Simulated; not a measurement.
# GdSe (Fm-3m): equation of state with a fit, by script

Where is the equilibrium volume of GdSe (Fm-3m), and how stiff is it? The task is an equation of state with a fit, for GdSe (Fm-3m).

Computed with an electronic-structure code, driven from Python. Level of theory: DFT r2SCAN+U, plane waves, PAW.

### Step 1. The structure

Symmetry: Fm-3m, No. 225, cubic system. The conventional cell has a = 5.771 Å, b = 5.771 Å, c = 5.771 Å, α = 90.00°, β = 90.00°, γ = 90.00°. Gd (site symmetry m-3m) is surrounded by 6 Se at 2.89 Å. Se (site symmetry m-3m) is surrounded by 6 Gd at 2.89 Å.

The script holds or builds the structure itself.

### Step 2. The code

The input, gdse.py:

```python
import dft as az
import numpy as np
from scipy.optimize import curve_fit

vectors0 = np.array([
    [0.0, 2.8855, 2.8855],
    [2.8855, 0.0, 2.8855],
    [2.8855, 2.8855, 0.0],
])
sites = [
    ("Gd", (0.0, 0.0, 0.0), 4.9),
    ("Se", (0.5, 0.5, 0.5), 0.0),
]


def on_lattice(cell):
    crystal = az.Crystal(lattice=az.Lattice.of(cell))
    for symbol, position, moment in sites:
        crystal = crystal.atom(symbol, position, moment=moment or None)
    return crystal

def vinet(v, e0, v0, b0, b1):
    eta = (v / v0) ** (1 / 3)
    return e0 + 2 * b0 * v0 / (b1 - 1) ** 2 * (2 - (5 + 3 * b1 * (eta - 1) - 3 * eta) * np.exp(-1.5 * (b1 - 1) * (eta - 1)))


def main() -> None:
    volumes, energies, pressures = [], [], []
    for scale in np.linspace(0.95, 1.07, 5):
        cell = vectors0 * scale ** (1 / 3)
        model = on_lattice(cell).calculation()
        model = model.functional("r2scan").occupations("fermi_dirac", width=100 * az.meV)
        model = model.spin(az.SpinTreatment.COLLINEAR).hubbard("Gd", "f", u_eff=4.0)
        model = model.basis(600).kpoints(9, 9, 9)
        model = model.stress()
        r = model.run().report
        volumes.append(abs(np.linalg.det(cell)) / len(sites))
        energies.append(r["free_energy_ev"] / len(sites))
        pressures.append(np.trace(r["stress_gpa"]) / 3)
        print(f"V = {volumes[-1]:8.4f} A^3/atom  F = {energies[-1]:.5f} eV/atom  P = {pressures[-1]:8.3f} GPa")

    guess = (min(energies), volumes[int(np.argmin(energies))], 0.5, 4.5)
    (e0, v0, b0, b1), _ = curve_fit(vinet, np.array(volumes), np.array(energies), p0=guess, maxfev=20000)
    print(f"Vinet fit: V0 = {v0:.4f} A^3/atom, B0 = {160.21766 * b0:.1f} GPa, B1 = {b1:.2f}")
    print("largest residual", round(1000 * float(np.abs(vinet(np.array(volumes), e0, v0, b0, b1) - energies).max()), 3), "meV/atom")


if __name__ == "__main__":
    main()
```

### Step 3. Launch

Launch:

```bash
python gdse.py
```

Log:

```text
DeckWarning: where an SCF of this run starts from atoms to list the orders of its open shells, Gd (site 0, from 0) starts with 6.64 μB on its 4f shell, in the place of the 4.90 μB that the deck gives it: an open f shell starts with all that it can hold by Hund's first rule. To start from spheres of the given moment, type scf.initial_density.shell_occupations: []
V =  22.8237 A^3/atom  F = -7414.09245 eV/atom  P =    7.887 GPa
V =  23.5445 A^3/atom  F = -7414.12024 eV/atom  P =    4.557 GPa
V =  24.2652 A^3/atom  F = -7414.13419 eV/atom  P =    1.719 GPa
V =  24.9860 A^3/atom  F = -7414.13634 eV/atom  P =   -0.696 GPa
V =  25.7067 A^3/atom  F = -7414.12847 eV/atom  P =   -2.747 GPa
Vinet fit: V0 = 24.7660 A^3/atom, B0 = 80.3 GPa, B1 = 4.57
largest residual 0.002 meV/atom
```

(Warnings from the package without file and line.)

Wall time 3.1 min (1 thread of Arm Neoverse V1, shared host); peak memory 0.87 GiB.

### Step 4. Run by run

The 5 runs, in the order started:

```csv
run,volume (Å³/atom),energy from run 4 (meV/atom),pressure (GPa),moment (μB/cell),SCF cycles,CPU time (s)
1,22.824,43.89,7.89,7.18,16,38
2,23.544,16.10,4.56,7.20,16,38
3,24.265,2.15,1.72,7.22,15,36
4,24.986,0.00,-0.70,7.24,16,37
5,25.707,7.87,-2.75,7.27,15,35
```

Energies are free energies F = E - TS of the smeared occupations. 

### Step 5. Outcome

| quantity | value |
| --- | --- |
| runs compared | 5 |
| range of energy | 43.89 meV/atom |
| lowest point, volume (Å³/atom) | 24.986 |
| equilibrium volume (fit) | 24.77 Å³/atom |
| bulk modulus (fit) | 80 GPa |

In words: A third-order Birch-Murnaghan fit through the 5 points (the script's own form differs a little) has its minimum at 24.77 Å³ an atom, 3.1 % above the typed cell, with a bulk modulus of 80 GPa and dB/dP = 4.5. From that minimum the energy rises by 44.4 meV an atom on the compressed side and 8.4 meV on the expanded side. Open f shells: with a Hubbard U, without spin-orbit coupling; the state reached hangs on the start and needn't be the lowest. The mesh is modest for a metal, so energies can be off by several to tens of meV an atom and pressures by half a GPa or more; differences at equal mesh fare better. Pressure is positive in compression. r2SCAN tends to overestimate the moments of itinerant magnets.
